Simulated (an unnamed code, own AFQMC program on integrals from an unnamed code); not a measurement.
# InH3+ (doublet): quantum Monte Carlo beside coupled cluster at distance In1–H3 = 1.337 Å, def2-SVP, part 2 of 2

unnamed code, Gaussian basis, and an in-house AFQMC program on its integrals; all values are calculated; def2-SVP, frozen cores. The steps go on from the part before.

### 13 CCSDTQ on UHF

in.yaml

```yaml
crystal:
  periodic: [false, false, false]
  atoms:
    - {symbol: In, position_ang: [0.000000, -0.019003, -0.002275]}
    - {symbol: H, position_ang: [0.000000, 2.332836, -0.071263]}
    - {symbol: H, position_ang: [0.000000, -0.119568, -1.335487]}
    - {symbol: H, position_ang: [0.000000, -0.048549, 1.665847]}
basis:
  gaussian: {orbitals: def2-SVP}
total_charge: 1
magnetization: {spin_polarized: true, initial_magnetization: 1}
correlation: {method: ccsdtq, electrons: outside_noble_gas}
```

On the command line:

```sh
$ dft run in.yaml --threads 1 --pin off --events-out ev --progress --plain --max-ram 24576MiB --backend cuda --devices 0, --max-vram 18GiB
```

The program printed:

```text
Functional definition: HF
  name "HF"
  cite "Fock, Z. Phys. 61, 126 (1930) doi:10.1007/BF01340294"
  parent pbe
  exchange = exact_x
  correlation = 0
866 factors; integrals over basis functions are off by at most 2.4e-7 eV
mean field evaluation 1: about -5183.9110 eV, gradient 7.2e0 eV
mean field evaluation 2: about -5183.9319 eV, gradient 7.2e0 eV
mean field evaluation 4: about -5184.7452 eV, gradient 5.6e-1 eV
mean field evaluation 8: about -5184.7521 eV, gradient 7.6e-2 eV
mean field evaluation 16: about -5184.5910 eV, gradient 2.7e0 eV
mean field -5184.75227186 eV, -190.5361316395 hartree, gradient 8.4e-7 eV, S^2 0.751490; 0 other end points of the search recorded, 0 dependent functions left out
9 core orbitals not correlated: weight in the atoms' cores, before any rotation towards them, 0.977 or more for the frozen orbitals, at most 0.016 for the correlated occupied ones
reference -5184.75227186 eV, -190.5361316395 hartree; 3, 2 occupied and 29, 30 virtual orbitals, 866 factors
second order -1.25842030 eV of doubles, -0.00000000 eV of singles
cycle   1  -1.54107462 eV  change   -2.8e-1 eV  update   4.3e-2
cycle   2  -1.67511566 eV  change   -1.3e-1 eV  update   1.8e-2
cycle   3  -1.68374376 eV  change   -8.6e-3 eV  update   5.8e-3
cycle   4  -1.68605450 eV  change   -2.3e-3 eV  update   2.4e-3
cycle   5  -1.68602469 eV  change    3.0e-5 eV  update   1.2e-3
cycle   6  -1.68613041 eV  change   -1.1e-4 eV  update   5.5e-4
cycle   7  -1.68632477 eV  change   -1.9e-4 eV  update   2.2e-4
cycle   8  -1.68632213 eV  change    2.6e-6 eV  update   9.1e-5
cycle   9  -1.68629439 eV  change    2.8e-5 eV  update   4.5e-5
cycle  10  -1.68630883 eV  change   -1.4e-5 eV  update   2.5e-5
cycle  11  -1.68631062 eV  change   -1.8e-6 eV  update   1.2e-5
cycle  12  -1.68630956 eV  change    1.1e-6 eV  update   5.1e-6
cycle  13  -1.68630661 eV  change    3.0e-6 eV  update   2.5e-6
cycle  14  -1.68630618 eV  change    4.2e-7 eV  update   1.3e-6
cycle  15  -1.68630634 eV  change   -1.6e-7 eV  update   7.1e-7
cycle  16  -1.68630642 eV  change   -7.9e-8 eV  update   4.3e-7
Total energy: -5186.43857828 eV, -190.5981022573 hartree
```

Run time: 13 s. Hardware: 1 × NVIDIA H100 80GB HBM3 with 1 thread of AMD EPYC 7R13 (Zen 3), shared host; peak host memory 0.83 GiB.

From the report: ⟨S²⟩ of the determinant 0.751 (pure doublet: 0.75); correlation -1.6863 eV; T1 0.011; largest double amplitude 0.05.

### 14 Phaseless AFQMC, CISD trial on UHF

It reads the integrals that the CCSD(T) run on this determinant wrote.

On the command line:

```sh
$ afqmc ham --method phaseless --trial cisd --walkers 4000 --populations 20 --least-time 60 --time-step 0.005 --steps-per-block 50 --equilibration-blocks 28 --max-blocks 4000 --target-error 0.00014 --factor-cut 1e-05 --start spin_pure --seed 6521 --release-times 0.24,0.51,0.99,1.62,2.4 --release-step 0.03 --release-every 3 --taylor-order 6
```

The program printed:

```text
orbitals 32  electrons 3 2  factors 257 of 492
reference energy -190.53612879 Eh
CCSD correlation -0.06117076 Eh in 11 cycles, weight of the determinant in the CISD state 0.9586
energy of the start -190.597298 Eh
 block  time / (1/Eh)  mean weight  energy / Eh
     1     0.250  1.0001  -190.597155
     2     0.500  1.0000  -190.597226
     3     0.750  1.0001  -190.597354
     4     1.000  1.0000  -190.597454
     5     1.250  0.9999  -190.597587
     6     1.500  1.0001  -190.597689
     7     1.750  1.0001  -190.597773
     8     2.000  1.0002  -190.597842
     9     2.250  1.0000  -190.597841
    10     2.500  0.9999  -190.597878
    11     2.750  1.0000  -190.597842
    12     3.000  1.0001  -190.597888
    13     3.250  0.9998  -190.597939
    14     3.500  1.0000  -190.597950
    15     3.750  1.0001  -190.597964
    16     4.000  1.0000  -190.598022
    17     4.250  0.9998  -190.598040
    18     4.500  1.0000  -190.598031
    19     4.750  1.0002  -190.598016
    20     5.000  1.0000  -190.598009
    21     5.250  1.0000  -190.598026
    22     5.500  1.0000  -190.598123
    23     5.750  1.0001  -190.597961
    24     6.000  1.0001  -190.597992
    25     6.250  0.9999  -190.598037
    26     6.500  1.0000  -190.598030
    27     6.750  0.9998  -190.598047
    28     7.000  1.0000  -190.598102
    29     7.250  1.0000  -190.598085
    30     7.500  1.0001  -190.598089
    31     7.750  1.0000  -190.598161
    32     8.000  1.0000  -190.598087
    33     8.250  1.0000  -190.598040
    34     8.500  1.0002  -190.598070
    35     8.750  0.9999  -190.598106
    36     9.000  1.0001  -190.598019
    37     9.250  1.0002  -190.598090
    38     9.500  0.9999  -190.598074
    39     9.750  1.0002  -190.598103
    40    10.000  0.9999  -190.598062
    41    10.250  1.0001  -190.598111
    42    10.500  0.9998  -190.598084
    43    10.750  1.0000  -190.598123
    44    11.000  0.9999  -190.598139
    45    11.250  1.0000  -190.598091
    46    11.500  0.9999  -190.598241
    47    11.750  1.0000  -190.598147
    48    12.000  0.9999  -190.598110
    49    12.250  1.0000  -190.598079
    50    12.500  1.0000  -190.598059
    51    12.750  1.0000  -190.598071
    52    13.000  1.0001  -190.598047
    53    13.250  0.9999  -190.598118
    54    13.500  0.9999  -190.598133
    55    13.750  1.0001  -190.598068
    56    14.000  1.0000  -190.598030
    57    14.250  1.0000  -190.598058
    58    14.500  1.0000  -190.598011
    59    14.750  1.0000  -190.598098
    60    15.000  1.0000  -190.598066
    61    15.250  0.9999  -190.598004
    62    15.500  1.0000  -190.598010
    63    15.750  0.9999  -190.597998
    64    16.000  0.9999  -190.598058
    65    16.250  0.9999  -190.598061
    66    16.500  1.0002  -190.598129
    67    16.750  1.0000  -190.598072
    68    17.000  0.9999  -190.598082
    69    17.250  1.0000  -190.598105
    70    17.500  1.0001  -190.598057
    71    17.750  1.0001  -190.598074
    72    18.000  1.0000  -190.598075
    73    18.250  1.0002  -190.598114
    74    18.500  1.0001  -190.598113
    75    18.750  0.9999  -190.598099
    76    19.000  0.9999  -190.598076
    77    19.250  1.0000  -190.598126
    78    19.500  0.9998  -190.598132
error from the spread of 20 populations
released: time / (1/Eh)  energy / Eh  error  mean overlap
  0.24  -190.598101  0.000018  0.9991
  0.51  -190.598084  0.000016  1.0006
  0.99  -190.598087  0.000011  1.0024
  1.62  -190.598091  0.000010  1.0012
  2.40  -190.598095  0.000010  1.0007
energy -190.598085 +/- 0.000014 Eh
```

Energy -5186.4381 ± 0.0004 eV. Caveats: constraint bias not in the error.

### 15 AFQMC on the ladder

The full CI on restricted orbitals is not used as the yardstick for these unrestricted rows.

On the UHF determinant, counted from CCSDTQ (a yardstick, not exact):

```csv
level,energy (eV),from CCSDTQ (meV),statistical error (meV)
HF,-5184.7522,+1686.4,
MP2,-5186.0106,+428.0,
CCSD,-5186.4167,+21.8,
CCSD(T),-5186.4320,+6.6,
CCSDT(Q),-5186.4384,+0.1,
CCSDTQ,-5186.4386,0.0,
"Phaseless AFQMC, CISD trial, step 0.005, 4000 walkers",-5186.4381,+0.5,0.4
```

The functionals' totals stand on their own zeros and serve differences with other points: PBE -5210.209 eV; r2SCAN -5212.258 eV; PBE0 -5210.303 eV; B3LYP -5212.310 eV; wB97M-V -5208.443 eV; B2PLYP -5202.391 eV.

### 16 Summary of results

This closing draws on all 2 parts.

| quantity | value |
| --- | --- |
| CCSD(T) on UHF from CCSDTQ | +6.6 meV |
| Phaseless AFQMC, CISD trial on UHF from CCSDTQ | +0.5 ± 0.4 meV |

What this shows: On UHF the phaseless walk with the CISD trial lies +0.5 meV from CCSDTQ, within three error bars. Error bars are statistical and leave out the constraint, the time step and what remains of the start. In carries a core potential, and spin-orbit coupling is left out.
